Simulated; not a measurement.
**CHGeSi+ (singlet): one geometry, many settings**

What do other methods and options give for CHGeSi+ (singlet) at this geometry, and how long do they take?

Computed with an electronic-structure code, Gaussian basis. Level: the settings change from run to run.

34 further runs of the same task are left out: 21 that didn't finish, 13 set aside as unsound or not needed.

### 1 The system

The geometry is a PBE0/def2-TZVP stationary point (not a proven minimum) of the parent state, kept for this charge and spin. No spin-orbit coupling is included. The filled d shell of Ge may be among the frozen orbitals whatever the setting's name suggests; the logs give the count.

4 atoms, charge 1, spin multiplicity 1.

Atoms are counted from 1 here; the program's logs count them from 0.

Bond lengths: C1–Ge2 1.786 Å, C1–Si3 1.694 Å, Ge2–H4 1.574 Å. Angles: Ge2–C1–Si3 163.7°, C1–Ge2–H4 113.2°.

### 2 CASSCF(14,8)/6-31G

The input, in.yaml:

```yaml
crystal:
  periodic: [false, false, false]
  atoms:
    - {symbol: C, position_ang: [-0.000030, 0.142670, -0.671212]}
    - {symbol: Ge, position_ang: [-0.000001, 0.412807, 1.094214]}
    - {symbol: Si, position_ang: [0.000004, 0.367660, -2.349928]}
    - {symbol: H, position_ang: [0.000028, -0.923136, 1.926926]}
basis:
  gaussian: {orbitals: 6-31G}
total_charge: 1
correlation: {active_space: {window: {electrons: 14, orbitals: 8}}}
accuracy: high
```

Launch:

```sh
> dft run in.yaml --threads 1 --pin off --events-out ev --progress --plain --max-ram 2393MiB
```

Log:

```text
Functional definition: HF
  name "HF"
  cite "Fock, Z. Phys. 61, 126 (1930) doi:10.1007/BF01340294"
  parent pbe
  exchange = exact_x
  correlation = 0
1009 factors; integrals over basis functions are off by at most 4.5e-9 eV
mean field evaluation 1: about -65349.6638 eV, gradient 5.7e1 eV
mean field evaluation 2: about -65349.7188 eV, gradient 5.7e1 eV
mean field evaluation 4: about -65359.2887 eV, gradient 7.5e0 eV
mean field evaluation 8: about -65359.7225 eV, gradient 7.1e-1 eV
mean field evaluation 16: about -65359.7449 eV, gradient 1.3e-8 eV
mean field evaluation 32: about -65352.6056 eV, gradient 2.5e1 eV
mean field -65359.74485958 eV, -2401.9263211633 hartree, gradient 3.2e-8 eV, S^2 0.000000; 3 other end points of the search recorded, 0 dependent functions left out
reference -65359.74485958 eV, -2401.9263211633 hartree; 26, 26 occupied and 27, 27 virtual orbitals, 1009 factors
state -65361.00393846 eV, -2401.9725914589 hartree
Total energy: -65361.00393846 eV, -2401.9725914589 hartree
```

It took 14 s on 1 thread of Intel Xeon at 2.50GHz, shared host.

From the report: 64 determinants; active occupations 2.00, 2.00, 2.00, 2.00, 2.00, 2.00, 1.73, 0.28.

### 3 CCSD(T)/cc-pVDZ

Changes to in.yaml since step 2:

```diff
@@ -8,5 +8,7 @@
 basis:
-  gaussian: {orbitals: 6-31G}
+  gaussian: {orbitals: cc-pVDZ}
 total_charge: 1
-correlation: {active_space: {window: {electrons: 14, orbitals: 8}}}
+magnetization: {spin_polarized: false}
+hamiltonian: {xc: {name: B3LYP}}
+correlation: {method: ccsd_t, electrons: outside_noble_gas}
 accuracy: high
```

Same command.

Log (excerpt; [...] marks lines left out):

```text
Functional definition: B3LYP
  name "B3LYP"
  cite "Stephens, Devlin, Chabalowski & Frisch, J. Phys. Chem. 98, 11623 (1994) doi:10.1021/j100096a001"
  cite "Becke, Phys. Rev. A 38, 3098 (1988) doi:10.1103/PhysRevA.38.3098"
  cite "Lee, Yang & Parr, Phys. Rev. B 37, 785 (1988) doi:10.1103/PhysRevB.37.785"
  cite "Vosko, Wilk & Nusair, Can. J. Phys. 58, 1200 (1980) doi:10.1139/p80-159"
[...]
1318 factors; integrals over basis functions are off by at most 4.4e-9 eV
[...]
mean field -65437.80624386 eV, -2404.7950241237 hartree, gradient 5.8e-8 eV, S^2 0.000000; 2 other end points of the search recorded, 0 dependent functions left out; unrestricted orbitals would lower it
unrestricted determinant -65370.55025466 eV, -2402.3234121083 hartree, S^2 0.9415
20 core orbitals not correlated: weight in the atoms' cores, before any rotation towards them, 0.999 or more for the frozen orbitals, at most 0.001 for the correlated occupied ones
reference -65368.82434743 eV, -2402.2599861874 hartree; 6, 6 occupied and 38, 38 virtual orbitals, 1318 factors
second order -8.35784236 eV of doubles, -0.37606986 eV of singles
cycle   1  -8.17979899 eV  change    5.5e-1 eV  update   1.5e-1
[...]
cycle  29  -8.86586182 eV  change  -6.5e-10 eV  update   1.5e-9
perturbative correction -0.63481308 eV, -0.0233289503 hartree
Total energy: -65378.32502233 eV, -2402.6091295503 hartree
```

Wall time 21 s (1 thread of Intel Xeon at 2.50GHz, shared host).

From the report: correlation -9.5007 eV; T1 0.020; largest double amplitude 0.17. The orbitals are Kohn-Sham ones, so correlation energy and T1 don't compare with those on Hartree-Fock orbitals.

### 4 HF/def2-SVP

Changes to in.yaml since step 3:

```diff
@@ -8,7 +8,7 @@
 basis:
-  gaussian: {orbitals: cc-pVDZ}
+  gaussian: {orbitals: def2-SVP}
 total_charge: 1
 magnetization: {spin_polarized: false}
-hamiltonian: {xc: {name: B3LYP}}
-correlation: {method: ccsd_t, electrons: outside_noble_gas}
+hamiltonian: {xc: hf}
 accuracy: high
+output: {forces: true, orbitals: {seedname: orbitals}}
```

The command is unchanged.

Log (excerpt; [...] marks lines left out):

```text
Functional definition: HF
  name "HF"
  cite "Fock, Z. Phys. 61, 126 (1930) doi:10.1007/BF01340294"
  parent pbe
[...]
1275 factors; integrals over basis functions are off by at most 4.7e-9 eV
[...]
mean field -65359.85818775 eV, -2401.9304858968 hartree, gradient 6.6e-8 eV, S^2 0.000000; 0 other end points of the search recorded, 0 dependent functions left out
[...]
reference -65359.85818775 eV, -2401.9304858968 hartree; 26, 26 occupied and 43, 43 virtual orbitals, 1275 factors
Total energy: -65359.85818775 eV, -2401.9304858968 hartree
Atom 0 at    -0.000030     0.142670    -0.671212 Å, force    -0.000014     0.102205     3.214145 eV/Å
Atom 1 at    -0.000001     0.412807     1.094214 Å, force    -0.000003    -1.372588    -0.816791 eV/Å
Atom 2 at     0.000004     0.367660    -2.349928 Å, force     0.000034     0.373165    -2.365217 eV/Å
Atom 3 at     0.000028    -0.923136     1.926926 Å, force    -0.000017     0.897218    -0.032136 eV/Å
Dipole moment:     0.000015     0.012801    -0.260765 e Å
```

Run time: 7.5 s. Hardware: 1 thread of Intel Xeon at 2.50GHz, shared host.

### 5 CCSD(T) on RHF/cc-pVDZ

Changes to in.yaml since step 4:

```diff
@@ -8,7 +8,6 @@
 basis:
-  gaussian: {orbitals: def2-SVP}
+  gaussian: {orbitals: cc-pVDZ}
 total_charge: 1
 magnetization: {spin_polarized: false}
-hamiltonian: {xc: hf}
-accuracy: high
-output: {forces: true, orbitals: {seedname: orbitals}}
+correlation: {method: ccsd_t, electrons: valence}
+output: {forces: true}
```

The command is unchanged.

Log (excerpt; [...] marks lines left out):

```text
Functional definition: HF
  name "HF"
  cite "Fock, Z. Phys. 61, 126 (1930) doi:10.1007/BF01340294"
  parent pbe
[...]
689 factors; integrals over basis functions are off by at most 1.2e-3 eV
[...]
mean field -65369.60739710 eV, -2402.2887627322 hartree, gradient 2.0e-6 eV, S^2 0.000000; 4 other end points of the search recorded, 0 dependent functions left out; unrestricted orbitals would lower it
determinant -65369.60739710 eV, -2402.2887627322 hartree, with singles and doubles -65378.49078670 eV, -2402.6152212784 hartree
determinant -65366.48460085 eV, -2402.1740020865 hartree, with singles and doubles -65374.43793073 eV, -2402.4662815688 hartree
15 core orbitals not correlated: weight in the atoms' cores, before any rotation towards them, 1.000 or more for the frozen orbitals, at most 0.000 for the correlated occupied ones
reference -65369.60739710 eV, -2402.2887627322 hartree; 11, 11 occupied and 38, 38 virtual orbitals, 689 factors
second order -7.89445036 eV of doubles, -0.00000000 eV of singles
cycle   1  -8.88105002 eV  change    2.3e-3 eV  update   4.5e-3
[...]
cycle  12  -8.88413507 eV  change    2.1e-6 eV  update   1.0e-6
perturbative correction -0.58856619 eV, -0.0216294087 hartree
[...]
Total energy: -65379.08009837 eV, -2402.6368780828 hartree
Atom 0 at    -0.000030     0.142670    -0.671212 Å, force    -0.000051     0.137156     3.095146 eV/Å
Atom 1 at    -0.000001     0.412807     1.094214 Å, force     0.000002    -1.203678    -0.301444 eV/Å
Atom 2 at     0.000004     0.367660    -2.349928 Å, force     0.000054     0.380029    -3.002388 eV/Å
Atom 3 at     0.000028    -0.923136     1.926926 Å, force    -0.000005     0.686494     0.208685 eV/Å
Dipole moment:     0.000011     0.044670    -0.237820 e Å
```

Run time: 21 s. Hardware: 1 thread of Intel Xeon at 2.50GHz, shared host.

From the report: correlation -9.4727 eV; T1 0.038; largest double amplitude 0.18.

### 6 CCSDTQ on UHF/STO-3G

Changes to in.yaml since step 5:

```diff
@@ -8,6 +8,6 @@
 basis:
-  gaussian: {orbitals: cc-pVDZ}
+  gaussian: {orbitals: STO-3G}
 total_charge: 1
-magnetization: {spin_polarized: false}
-correlation: {method: ccsd_t, electrons: valence}
-output: {forces: true}
+magnetization: {spin_polarized: true, initial_magnetization: 0}
+hamiltonian: {pseudopotentials: {relativity: scalar}}
+correlation: {method: ccsdtq, electrons: outside_noble_gas}
```

Same command.

Log (excerpt; [...] marks lines left out):

```text
Functional definition: HF
  name "HF"
  cite "Fock, Z. Phys. 61, 126 (1930) doi:10.1007/BF01340294"
  parent pbe
[...]
493 factors; integrals over basis functions are off by at most 5.7e-8 eV
[...]
mean field -65097.92052884 eV, -2392.3044544796 hartree, gradient 2.0e-6 eV, S^2 1.299942; 21 other end points of the search recorded, 0 dependent functions left out
determinant -65097.92052884 eV, -2392.3044544796 hartree, with singles and doubles -65101.88695636 eV, -2392.4502180023 hartree
determinant -65096.80776466 eV, -2392.2635611500 hartree, with singles and doubles -65100.58231563 eV, -2392.4022733399 hartree
determinant -65096.74176411 eV, -2392.2611356747 hartree, with singles and doubles -65102.03600266 eV, -2392.4556953528 hartree
determinant -65095.59508016 eV, -2392.2189958166 hartree, with singles and doubles -65100.22701109 eV, -2392.3892161390 hartree
[...]
determinant -65094.64138390 eV, -2392.1839481256 hartree, with singles and doubles -65098.17276685 eV, -2392.3137240553 hartree
determinant -65094.46828796 eV, -2392.1775869672 hartree, with singles and doubles -65097.59499844 eV, -2392.2924914579 hartree
determinant -65097.92052884 eV, -2392.3044544796 hartree, with singles and doubles -65102.03255605 eV, -2392.4555686922 hartree
determinant -65096.74176411 eV, -2392.2611356747 hartree, with singles and doubles -65102.05450704 eV, -2392.4563753763 hartree
20 core orbitals not correlated, not the lowest: weight in the atoms' cores, before any rotation towards them, 0.845 or more for the frozen orbitals, at most 0.120 for the correlated occupied ones
reference -65096.74176411 eV, -2392.2611356747 hartree; 6, 6 occupied and 7, 7 virtual orbitals, 493 factors
second order -4.15448028 eV of doubles, -0.00000000 eV of singles
cycle   1  -4.36644462 eV  change   -2.1e-1 eV  update   1.9e-1
[...]
cycle  25  -5.73896268 eV  change    2.4e-7 eV  update   8.6e-7
Total energy: -65102.48072679 eV, -2392.4720386630 hartree
Relativity: scalar
```

It took 79 s on 1 thread of Intel Xeon at 2.50GHz, shared host.

From the report: ⟨S²⟩ of the determinant 0.000 (pure singlet: 0.00); correlation -5.7390 eV; T1 0.085; largest double amplitude 0.28.

### 7 CCSD(T) on RHF/def2-mTZVP

The input, in.yaml:

```yaml
crystal:
  periodic: [false, false, false]
  atoms:
    - {symbol: C, position_ang: [-0.000030, 0.142670, -0.671212]}
    - {symbol: Ge, position_ang: [-0.000001, 0.412807, 1.094214]}
    - {symbol: Si, position_ang: [0.000004, 0.367660, -2.349928]}
    - {symbol: H, position_ang: [0.000028, -0.923136, 1.926926]}
basis:
  gaussian: {orbitals: def2-mTZVP}
total_charge: 1
magnetization: {spin_polarized: false}
correlation: {method: ccsd_t, electrons: valence}
accuracy: high
scf: {lower_state_search: off}
output: {forces: true}
```

The command is unchanged.

Log (excerpt; [...] marks lines left out):

```text
Functional definition: HF
  name "HF"
  cite "Fock, Z. Phys. 61, 126 (1930) doi:10.1007/BF01340294"
  parent pbe
[...]
1382 factors; integrals over basis functions are off by at most 4.7e-9 eV
[...]
mean field -65370.62717512 eV, -2402.3262388830 hartree, gradient 2.7e-8 eV, S^2 0.000000; 0 other end points of the search recorded, 0 dependent functions left out; unrestricted orbitals would lower it
15 core orbitals not correlated: weight in the atoms' cores, before any rotation towards them, 1.000 or more for the frozen orbitals, at most 0.000 for the correlated occupied ones
reference -65370.62717512 eV, -2402.3262388830 hartree; 11, 11 occupied and 54, 54 virtual orbitals, 1382 factors
second order -10.62162897 eV of doubles, -0.00000000 eV of singles
cycle   1  -10.53296553 eV  change    8.9e-2 eV  update   1.6e-1
[...]
cycle  29  -11.35031619 eV  change  -6.1e-10 eV  update  6.8e-10
perturbative correction -0.70564849 eV, -0.0259321038 hartree
[...]
Total energy: -65382.68313981 eV, -2402.7692874135 hartree
Atom 0 at    -0.000030     0.142670    -0.671212 Å, force    -0.000029     0.263440     2.761338 eV/Å
Atom 1 at    -0.000001     0.412807     1.094214 Å, force    -0.000007    -1.114853    -0.733533 eV/Å
Atom 2 at     0.000004     0.367660    -2.349928 Å, force     0.000038     0.285057    -2.276380 eV/Å
Atom 3 at     0.000028    -0.923136     1.926926 Å, force    -0.000003     0.566356     0.248575 eV/Å
Dipole moment:     0.000014     0.047655    -0.289930 e Å
Checks for a lower state left out: starts, cluster_reference, orbital_swaps, neighbouring_geometries, increment
```

Run time: 62 s. Hardware: 1 thread of Intel Xeon at 2.50GHz, shared host; peak memory 0.43 GiB.

From the report: correlation -12.0560 eV; T1 0.038; largest double amplitude 0.18.

### 8 All runs side by side

```tsv
level	correlated	functions	energy (eV)	time
CASSCF(14,8)/6-31G		53	-65361.0039	14 s
CCSD(T)/cc-pVDZ (on B3LYP orbitals)	outside noble gas	64	-65378.3250	21 s
HF/def2-SVP		69	-65359.8582	7.5 s
CCSD(T) on RHF/cc-pVDZ	valence	64	-65379.0801	21 s
CCSDTQ on UHF/STO-3G (relativity set)	outside noble gas	33	-65102.4807	79 s
CCSD(T) on RHF/def2-mTZVP	valence	80	-65382.6831	62 s
```

### 9 Outcome

```
quantity                                        value
    runs                                            6
quickest                           HF/def2-SVP, 7.5 s
 slowest  CCSDTQ on UHF/STO-3G (relativity set), 79 s
```

In words: Total energies in different bases, with other cores or another treatment of relativity can't be set against each other. CCSDTQ on UHF/STO-3G (relativity set) took 10 times as long as HF/def2-SVP; the jobs differ in more than the method.
